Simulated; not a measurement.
# LiPb: energies, forces and stress near the listed structure

A set of self-consistent runs on LiPb under moves of single atoms, random distortions, distortions that keep the symmetry, other functionals, to map its energy surface near the listed cell.

Method: DFT PBE, scalar-relativistic, plane waves, PAW.

1 further run of the same task is left out (set aside as unsound or not needed).

### 1 The structure to begin with

It takes space group R-3m (No. 166, trigonal). The conventional cell has a = 4.987 Å, b = 4.987 Å, c = 6.188 Å, α = 90.00°, β = 90.00°, γ = 120.00°. Li (site symmetry -3m) has 8 Pb at 3.06 to 3.09 Å as nearest neighbours. Around Pb (site symmetry -3m) lie 8 Li at 3.06 to 3.09 Å.

Structure file:

```cif
data_structure
_symmetry_space_group_name_H-M 'R-3m:H'
_symmetry_Int_Tables_number 166
_cell_length_a 4.9870
_cell_length_b 4.9870
_cell_length_c 6.1880
_cell_angle_alpha 90.000
_cell_angle_beta 90.000
_cell_angle_gamma 120.000
_cell_volume 133.28
loop_
_atom_site_label
_atom_site_type_symbol
_atom_site_symmetry_multiplicity
_atom_site_Wyckoff_symbol
_atom_site_fract_x
_atom_site_fract_y
_atom_site_fract_z
_atom_site_occupancy
Li1 Li 3 b 0.33333 0.66667 0.16667 1
Pb1 Pb 3 a 0.00000 0.00000 0.00000 1
```

The structure comes from the Crystallography Open Database.

### 2 A random distortion, cell strained

The change: strain xx, yy, zz, yz, xz, xy = +4.0, +4.4, +4.9, +0.0, -0.5, +0.4 %; atoms moved by 0.25 Å root mean square, at most 0.25 Å.

The input, input.yaml:

```yaml
crystal:
  lattice:
    - [2.5871918842, 1.5128088538, 2.1510720183]
    - [-2.597194166, 1.4944068217, 2.1760070211]
    - [-0.0209377682, -3.0054211527, 2.1622870476]
  atoms:
    - { symbol: Li, position: [0.5486304379, 0.5405133343, 0.4685242018] }
    - { symbol: Pb, position: [-0.0486304379, -0.0405133343, 0.0314757982] }
basis:
  ecutwfc: 420
kpoints:
  mp_grid: { grid: [10, 10, 10] }
hamiltonian:
  xc: pbe
scf:
  occupations: { method: gaussian, width: 0.1 }
output:
  forces: true
  stress: true
  eigenvalues: true
```

Run with:

```bash
$ dft run input.yaml --threads 1 --pin off --max-ram 1331MiB --backend cpu --events-out ev --progress --plain --runs-dir out
```

The program printed, shortened:

```text
Warning: RAYON_NUM_THREADS=1 ignored (pool sized by the plan → 1); use --threads N
[...]
Pseudopotentials: kind: paw
Pseudopotential: Li, paw, valence charge 3, recommended cutoff 420 eV (normal), Li.paw
Pseudopotential: Pb, paw, valence charge 14, recommended cutoff 420 eV (normal), Pb.paw
Functional definition: PBE
[...]
Crystal: 2 atoms, lattice volume = 50.565 Å³
Basis set: ecut = 420 eV, 993 PW (Γ), exchange–correlation on 50×50×50 points (8 copies of the dense FFT grid, shifted against one another)
Bands: 13, of which v1, the nominal top of the filled ones, is band 9 counted from 1 (8 counted from 0)
Symmetry: 1 space group operations
Space group: P1 (ITA 1), of the structure as read, at distance tolerance 3.7e-5 Å
k-points: 504 of 1000 (time reversal used)
[...]
SCF iter   1: F=—  HF=-12111.444686 eV  |F-HF|=—  |Δ(HF+E_count)|=         —  Δρ=7.62e-4  dr2=3.40e-4  ethr=1.77e-3  ⟨swp⟩=5.9  Hψ=37533  notcnv=0
[...]
SCF iter   7: F=-12111.443992 eV  HF=-12111.443992 eV  |F-HF|=7.07e-9  |Δ(HF+E_count)|=   3.59e-8  Δρ=2.70e-6  dr2=8.07e-9  ethr=5.88e-10  ⟨swp⟩=5.8  Hψ=26641  notcnv=0
[...]
SCF converged after 7 iterations
Free energy (F): -12111.443992 eV
[...]
E sigma→0 (E₀):  -12111.442724 eV
Entropy (-TS):   -0.002536 eV (-1.268 meV/atom)
Fermi energy:    6.680463 eV
[...]
--- Forces (eV/Å), atoms counted from 1 ---
  atom   1  Li    -0.02262808    -0.69882130    -0.29578577
  atom   2  Pb     0.02263069     0.69877583     0.29577568
[...]
--- Stress (GPa, compression-positive) ---
       -2.820926      -0.111092      -0.083997
       -0.111092       0.665151       0.922455
       -0.083997       0.922455      -2.302728
  P = ⅓ Tr σ = -1.4862 GPa (-14.862 kbar)
--- Band table (eV; the first three rows and the last of 504) ---
  k-point 0: bands = ["-40.0192", "-10.0563", "-10.0534", "-9.9200", "-9.8914", "-9.8903", "-3.1303", "8.7619", "8.9695", "9.0529", "11.0064", "12.5242", "12.6226"]
[...]
```

Wall time 35 s (1 thread of an Arm CPU, shared host); peak memory 0.62 GiB.

Sizes of the forces (eV/Å): Li1 0.76, Pb2 0.76.

### 3 Random moves and strain, cell strained

What differs from the listed cell: strain xx, yy, zz, yz, xz, xy = -2.8, -4.3, -4.1, +2.3, +3.0, -0.1 %; atoms moved by 0.06 Å root mean square, at most 0.06 Å.

The input, input.yaml:

```yaml
crystal:
  lattice:
    - [2.4841595372, 1.4231976127, 2.0858492585]
    - [-2.3623572246, 1.4265887731, 1.9362392415]
    - [0.0638379874, -2.7096898395, 1.9132650517]
  atoms:
    - { symbol: Li, position: [0.5034671909, 0.4997896297, 0.5165524558] }
    - { symbol: Pb, position: [-0.0034671909, 0.0002103703, -0.0165524558] }
basis:
  ecutwfc: 420
kpoints:
  mp_grid: { grid: [10, 12, 12] }
hamiltonian:
  xc: pbe
scf:
  occupations: { method: gaussian, width: 0.1 }
output:
  forces: true
  stress: true
  eigenvalues: true
  write_density: true
  write_potential: true
  elf: true
  volumetric_format: npy
```

Run with:

```bash
$ dft run input.yaml --threads 1 --pin off --max-ram 1331MiB --backend cpu --events-out ev --progress --plain --runs-dir out
```

The program printed:

```text
Warning: RAYON_NUM_THREADS=1 ignored (pool sized by the plan → 1); use --threads N
Engine: dft, aarch64-unknown-linux-gnu
Pseudopotentials: kind: paw
Pseudopotential: Li, paw, valence charge 3, recommended cutoff 420 eV (normal), Li.paw
Pseudopotential: Pb, paw, valence charge 14, recommended cutoff 420 eV (normal), Pb.paw
Functional definition: PBE
  parameter kappa = 0.804
  parameter beta = 0.06672455060314922
  exchange = pbe_x(kappa = kappa, mu = beta*pi^2/3)
  correlation = pbe_c(beta = beta)
Crystal: 2 atoms, lattice volume = 39.584 Å³
Basis set: ecut = 420 eV, 767 PW (Γ), exchange–correlation on 48×48×48 points (8 copies of the dense FFT grid, shifted against one another)
Bands: 13, of which v1, the nominal top of the filled ones, is band 9 counted from 1 (8 counted from 0)
Symmetry: 1 space group operations
Space group: P1 (ITA 1), of the structure as read, at distance tolerance 3.4e-5 Å
k-points: 724 of 1440 (time reversal used)
Non-local potential: Li, projectors of the file, l = 0: 3, l = 1: 2, l = 2: 1
Non-local potential: Pb, projectors of the file, l = 0: 2, l = 1: 2, l = 2: 2, l = 3: 2
PAW form: soft (Blöchl's): semilocal exchange-correlation on the pseudo side does not see the compensation charge
PAW one-centre angular grid: Li, 110 points (default); XC on 64 Gauss nodes
PAW one-centre angular grid: Pb, 590 points (default); XC on 64 Gauss nodes
Initial density: superposition of atomic densities (neutral atoms: chi_scale 0, normalization atom), corrected by the library's trained network
Initial wavefunctions: pseudopotential atomic-orbital guess
Functional: x = pbe(κ = 0.804, μ = 0.2195149727645171), c = pbe(β = 0.06672455060314922)
SCF iter   1: F=—  HF=-12111.528275 eV  |F-HF|=—  |Δ(HF+E_count)|=         —  Δρ=9.20e-4  dr2=3.00e-4  ethr=1.77e-3  ⟨swp⟩=6.0  Hψ=55152  notcnv=0
preconditioner: auto → none  [metal: Δε(μ)=0.003 eV  Ē_g=18.307 eV  σ=0.100 eV  W_gap=0.02  n_scr=6 (ndim 8)  ℏωp=22.9 eV  f_vac=0.000  D(μ)=0.58/eV (n_scr^D=0)  sad-step TF]
SCF iter   2: F=—  HF=-12111.527534 eV  |F-HF|=—  |Δ(HF+E_count)|=   7.41e-4  Δρ=5.60e-4  dr2=7.44e-5  ethr=1.76e-6  ⟨swp⟩=2.0  Hψ=19751  notcnv=0
SCF iter   3: F=—  HF=-12111.527538 eV  |F-HF|=—  |Δ(HF+E_count)|=   4.17e-6  Δρ=1.76e-4  dr2=7.77e-6  ethr=4.38e-7  ⟨swp⟩=2.1  Hψ=13220  notcnv=0
SCF iter   4: F=—  HF=-12111.527545 eV  |F-HF|=—  |Δ(HF+E_count)|=   6.30e-6  Δρ=4.56e-5  dr2=8.78e-7  ethr=4.57e-8  ⟨swp⟩=2.7  Hψ=14205  notcnv=0
SCF iter   5: F=—  HF=-12111.527545 eV  |F-HF|=—  |Δ(HF+E_count)|=   1.52e-7  Δρ=1.35e-5  dr2=1.11e-7  ethr=5.16e-9  ⟨swp⟩=2.0  Hψ=14302  notcnv=0
SCF iter   6: F=-12111.527545 eV  HF=-12111.527545 eV  |F-HF|=9.38e-9  |Δ(HF+E_count)|=   3.51e-8  Δρ=4.07e-6  dr2=1.22e-8  ethr=5.88e-10  ⟨swp⟩=10.0  Hψ=57912  notcnv=0
SCF 1 converged in 6 iterations: F = -12111.527545 eV  dr2 = 1.22e-8
SCF converged after 6 iterations
Free energy (F): -12111.527545 eV
Harris-Foulkes:  -12111.527545 eV  (|F-HF|=9.38e-9)
Internal energy: -12111.524665 eV  (E = F + TS)
E sigma→0 (E₀):  -12111.526105 eV
Entropy (-TS):   -0.002880 eV (-1.440 meV/atom)
Fermi energy:    9.722284 eV
--- Per-component energies (eV) ---
  E_band       = -121.025516
  E_kinetic    = 314.420737
  E_local      = -1169.970716  (includes V_loc(G=0)·N_el)
  E_nonlocal   = 316.349623
  E_hartree    = 458.193648
  E_xc         = -232.268076
  E_vxc        = -147.548277  (∫ρ·V_xc dr)
  E_paw        = -10428.456305  (= ΣΔE_a)
  E_vpaw       = -350.660525  (= ΣTr[D̂ρ^β])
  E_aug_tail   = 0.000063  (compensation charges beyond the density's cutoff)
  E_ewald      = -1369.793640
  E_smearing   = -0.002880  (= −TS)
  E_closure    = 0.000000  (closes the sum)
  Σ components = -12111.527545   (vs F -12111.527545, Δ=0.00e0)
--- Forces (eV/Å), atoms counted from 1 ---
  atom   1  Li    -0.01279478     0.14933736    -0.14994231
  atom   2  Pb     0.01278790    -0.14932976     0.14992482
  max |Σ_I F_I| component: 1.75e-5 eV/Å
--- Stress (GPa, compression-positive) ---
        6.551510       0.417370      -0.881688
        0.417370       6.667763      -0.772275
       -0.881688      -0.772275       6.183005
  P = ⅓ Tr σ = 6.4674 GPa (64.674 kbar)
--- Band table (eV; the first three rows and the last of 724) ---
  k-point 0: bands = ["-37.0201", "-7.4659", "-7.3778", "-7.0777", "-7.0652", "-7.0475", "-1.4787", "11.1320", "12.2978", "12.7818", "15.3562", "16.6367", "16.9952"]
  k-point 1: bands = ["-37.0199", "-7.4450", "-7.3716", "-7.0803", "-7.0718", "-7.0568", "-1.3935", "11.2384", "11.8208", "12.4446", "15.3874", "16.6718", "18.0472"]
  k-point 2: bands = ["-37.0194", "-7.4049", "-7.3380", "-7.1045", "-7.0827", "-7.0717", "-1.1391", "10.1007", "11.5961", "12.7736", "15.4760", "16.7838", "19.9949"]
  k-point 723: bands = ["-37.0140", "-7.3413", "-7.3049", "-7.2910", "-6.9205", "-6.8643", "4.3306", "8.6105", "8.8752", "9.2928", "12.0065", "12.1547", "12.4241"]
```

It took 48 s on 1 thread of an Arm CPU, shared host; peak memory 0.66 GiB.

Density in a lattice plane of the grid's cell (edges 3.54 and 3.32 Å, at 0.000 of the third edge), which holds Pb.

Ten even steps from ' ' (0.07 e/Å³) to '@' (10.27 e/Å³):
```
@@%%**==::..                        ....--++**%%
##**++--::..                          ..::--++**
====--::....                          ....::--==
::::....                                  ....::
....                                          ..
                                                
                                                
                                                
                                                
                                                
                                                
                                                
                                                
......                                      ....
--::::....                              ....::::
++==--::....                          ..::--==++
%%##++==::..                          ..::==**##
@@%%##==--..                        ..::--++##@@
```
Columns run along the first of these edges and rows up along the second, over one cell in 24 and 18 even steps from the bottom left corner. Atoms in the plane (fractional): Pb at (1.00, 0.98).

ELF in the same plane.

Ten even steps from ' ' (0.00) to '@' (0.39):
```
      ::++%%@@@@@@%%%%%%##%%%%%%@@@@@@%%++::    
    ..--##@@@@@@@@@@%%%%##%%%%@@@@@@@@@@##--..  
::--==**@@@@@@@@@@@@%%%%##%%%%@@@@@@@@@@@@**==--
####%%@@@@@@@@@@@@@@%%%%##%%%%@@@@@@@@@@@@@@%%##
@@@@@@@@@@@@@@@@@@@@%%%%####%%%%@@@@@@@@@@@@@@@@
@@@@@@@@@@@@@@@@@@%%%%########%%%%@@@@@@@@@@@@@@
%%%%%%%%@@@@@@@@%%%%####****####%%%%%%%%%%%%%%%%
%%%%%%%%%%%%%%%%####**********######%%%%%%%%%%%%
##################**************################
################****************####%%%%%%%%####
%%%%%%%%%%%%%%####************##%%%%%%%%%%%%%%%%
%%%%%%%%%%%%%%%%####********##%%%%@@@@@@@@@@%%%%
@@@@@@@@@@@@@@@@%%####****##%%%%@@@@@@@@@@@@@@@@
@@@@@@@@@@@@@@@@@@%%########%%@@@@@@@@@@@@@@@@@@
++**##%%@@@@@@@@@@%%########%%@@@@@@@@@@@@%%**++
..::--**%%@@@@@@@@%%%%######%%@@@@@@@@@@##++--..
    ..--**@@@@@@%%%%%%######%%%%@@@@@@%%++::    
      ::++%%@@@@%%%%%%######%%%%@@@@@@%%==..    
```
Columns run along the first of these edges and rows up along the second, over one cell in 24 and 18 even steps from the bottom left corner. Atoms in the plane (fractional): Pb at (1.00, 0.98).

Both are smooth fields of the valence electrons: close to the nuclei they are not physical.

Sizes of the forces (eV/Å): Li1 0.21, Pb2 0.21.

### 4 One atom moved

The change: atom 1 (Li) moved by 0.22 Å.

The input, input.yaml:

```yaml
crystal:
  lattice:
    - [2.4935002839, 1.4396230601, 2.06267]
    - [-2.4935002839, 1.4396230601, 2.06267]
    - [0.0, -2.8792461203, 2.06267]
  atoms:
    - { symbol: Li, position: [0.4786493117, 0.5172416474, 0.5573846497] }
    - { symbol: Pb, position: [0.0, 0.0, 0.0] }
basis:
  ecutwfc: 420
kpoints:
  mp_grid: { grid: [12, 12, 12] }
hamiltonian:
  xc: pbe
scf:
  occupations: { method: gaussian, width: 0.1 }
output:
  forces: true
  stress: true
  eigenvalues: true
  populations: true
```

Run with:

```bash
$ dft run input.yaml --threads 1 --pin off --max-ram 1331MiB --backend cpu --events-out ev --progress --plain --runs-dir out
```

The program printed:

```text
Warning: RAYON_NUM_THREADS=1 ignored (pool sized by the plan → 1); use --threads N
Engine: dft, aarch64-unknown-linux-gnu
Pseudopotentials: kind: paw
Pseudopotential: Li, paw, valence charge 3, recommended cutoff 420 eV (normal), Li.paw
Pseudopotential: Pb, paw, valence charge 14, recommended cutoff 420 eV (normal), Pb.paw
Functional definition: PBE
  parameter kappa = 0.804
  parameter beta = 0.06672455060314922
  exchange = pbe_x(kappa = kappa, mu = beta*pi^2/3)
  correlation = pbe_c(beta = beta)
Crystal: 2 atoms, lattice volume = 44.426 Å³
Basis set: ecut = 420 eV, 871 PW (Γ), exchange–correlation on 48×48×48 points (8 copies of the dense FFT grid, shifted against one another)
Bands: 13, of which v1, the nominal top of the filled ones, is band 9 counted from 1 (8 counted from 0)
Symmetry: 1 space group operations
Space group: P1 (ITA 1), of the structure as read, at distance tolerance 3.5e-5 Å
k-points: 868 of 1728 (time reversal used)
Non-local potential: Li, projectors of the file, l = 0: 3, l = 1: 2, l = 2: 1
Non-local potential: Pb, projectors of the file, l = 0: 2, l = 1: 2, l = 2: 2, l = 3: 2
PAW form: soft (Blöchl's): semilocal exchange-correlation on the pseudo side does not see the compensation charge
PAW one-centre angular grid: Li, 110 points (default); XC on 64 Gauss nodes
PAW one-centre angular grid: Pb, 590 points (default); XC on 64 Gauss nodes
Initial density: superposition of atomic densities (neutral atoms: chi_scale 0, normalization atom), corrected by the library's trained network
Initial wavefunctions: pseudopotential atomic-orbital guess
Functional: x = pbe(κ = 0.804, μ = 0.2195149727645171), c = pbe(β = 0.06672455060314922)
SCF iter   1: F=—  HF=-12111.601869 eV  |F-HF|=—  |Δ(HF+E_count)|=         —  Δρ=7.13e-4  dr2=1.69e-4  ethr=1.77e-3  ⟨swp⟩=6.0  Hψ=65139  notcnv=0
preconditioner: auto → none  [metal: Δε(μ)=0.007 eV  Ē_g=17.760 eV  σ=0.100 eV  W_gap=0.04  n_scr=6 (ndim 8)  ℏωp=21.6 eV  f_vac=0.000  D(μ)=0.85/eV (n_scr^D=6)  sad-step TF]
SCF iter   2: F=—  HF=-12111.601189 eV  |F-HF|=—  |Δ(HF+E_count)|=   6.80e-4  Δρ=4.86e-4  dr2=1.00e-4  ethr=9.95e-7  ⟨swp⟩=2.1  Hψ=25164  notcnv=0
SCF iter   3: F=—  HF=-12111.601181 eV  |F-HF|=—  |Δ(HF+E_count)|=   7.79e-6  Δρ=1.50e-4  dr2=5.04e-6  ethr=5.90e-7  ⟨swp⟩=2.0  Hψ=17484  notcnv=0
SCF iter   4: F=—  HF=-12111.601195 eV  |F-HF|=—  |Δ(HF+E_count)|=   1.39e-5  Δρ=5.99e-5  dr2=7.92e-7  ethr=2.97e-8  ⟨swp⟩=2.9  Hψ=18491  notcnv=0
iter 5 did not close the SCF: its close was put off for the readings that it lacked (scf_convergence_deferred on its scf_iter line)
SCF iter   5: F=-12111.601197 eV  HF=-12111.601197 eV  |F-HF|=4.55e-8  |Δ(HF+E_count)|=   1.59e-6  Δρ=1.38e-5  dr2=9.26e-8  ethr=4.66e-9  ⟨swp⟩=3.0  Hψ=18493  notcnv=0
```

It took 94 s on 1 thread of an Arm CPU, shared host.

It was stopped at the time limit.

### 5 Functional and cell changed: LDA

The change: strain xx, yy, zz, yz, xz, xy = +1.8, +1.8, +1.8, +0.0, +0.0, +0.0 %.

The input, input.yaml:

```yaml
crystal:
  lattice:
    - [2.538433159, 1.4655650676, 2.0998393134]
    - [-2.538433159, 1.4655650676, 2.0998393134]
    - [0.0, -2.9311301354, 2.0998393134]
  atoms:
    - { symbol: Li, position: [0.5, 0.5, 0.5] }
    - { symbol: Pb, position: [0.0, 0.0, 0.0] }
basis:
  ecutwfc: 420
kpoints:
  mp_grid: { grid: [12, 12, 12] }
hamiltonian:
  xc: lda
scf:
  occupations: { method: gaussian, width: 0.1 }
output:
  forces: true
  stress: true
  eigenvalues: true
```

Run with:

```bash
$ dft run input.yaml --threads 1 --pin off --max-ram 1331MiB --backend cpu --events-out ev --progress --plain --runs-dir out
```

The program printed, shortened:

```text
Warning: RAYON_NUM_THREADS=1 ignored (pool sized by the plan → 1); use --threads N
[...]
Pseudopotentials: kind: paw
Pseudopotential: Li, paw, valence charge 3, recommended cutoff 420 eV (normal), Li.paw
Pseudopotential: Pb, paw, valence charge 14, recommended cutoff 420 eV (normal), Pb.paw
Functional definition: SPW92
[...]
Crystal: 2 atoms, lattice volume = 46.871 Å³
Basis set: ecut = 420 eV, 925 PW (Γ)
Bands: 13, of which v1, the nominal top of the filled ones, is band 9 counted from 1 (8 counted from 0)
Symmetry: 12 space group operations
Space group: R-3m (ITA 166), of the structure as read, at distance tolerance 3.6e-5 Å
k-points: 189 of 1728
[...]
SCF iter   1: F=—  HF=-11804.581382 eV  |F-HF|=—  |Δ(HF+E_count)|=         —  Δρ=5.04e-3  dr2=6.10e-3  ethr=1.77e-3  ⟨swp⟩=5.7  Hψ=13453  notcnv=0
[...]
SCF iter   6: F=-11804.575673 eV  HF=-11804.575673 eV  |F-HF|=8.84e-10  |Δ(HF+E_count)|=   6.95e-8  Δρ=2.29e-6  dr2=1.97e-9  ethr=3.10e-10  ⟨swp⟩=4.9  Hψ=11618  notcnv=0
[...]
SCF converged after 6 iterations
Free energy (F): -11804.575673 eV
[...]
E sigma→0 (E₀):  -11804.573388 eV
Entropy (-TS):   -0.004571 eV (-2.285 meV/atom)
Fermi energy:    7.306632 eV
[...]
--- Forces (eV/Å), atoms counted from 1 ---
  atom   1  Li    -0.00000000    -0.00000000     0.00000000
  atom   2  Pb    -0.00000000    -0.00000000     0.00000000
[...]
--- Stress (GPa, compression-positive) ---
       -3.595163       0.000000       0.000000
        0.000000      -3.595163       0.000000
        0.000000       0.000000      -3.956454
  P = ⅓ Tr σ = -3.7156 GPa (-37.156 kbar)
--- Band table (eV; the first three rows and the last of 189) ---
  k-point 0: bands = ["-38.4210", "-9.4434", "-9.4434", "-9.2384", "-9.2384", "-9.2366", "-2.9578", "9.4364", "9.4364", "9.5290", "12.2562", "13.6959", "13.6959"]
[...]
```

It took 11 s on 1 thread of an Arm CPU, shared host; peak memory 0.37 GiB.

(Continued in part 2 of 2.)
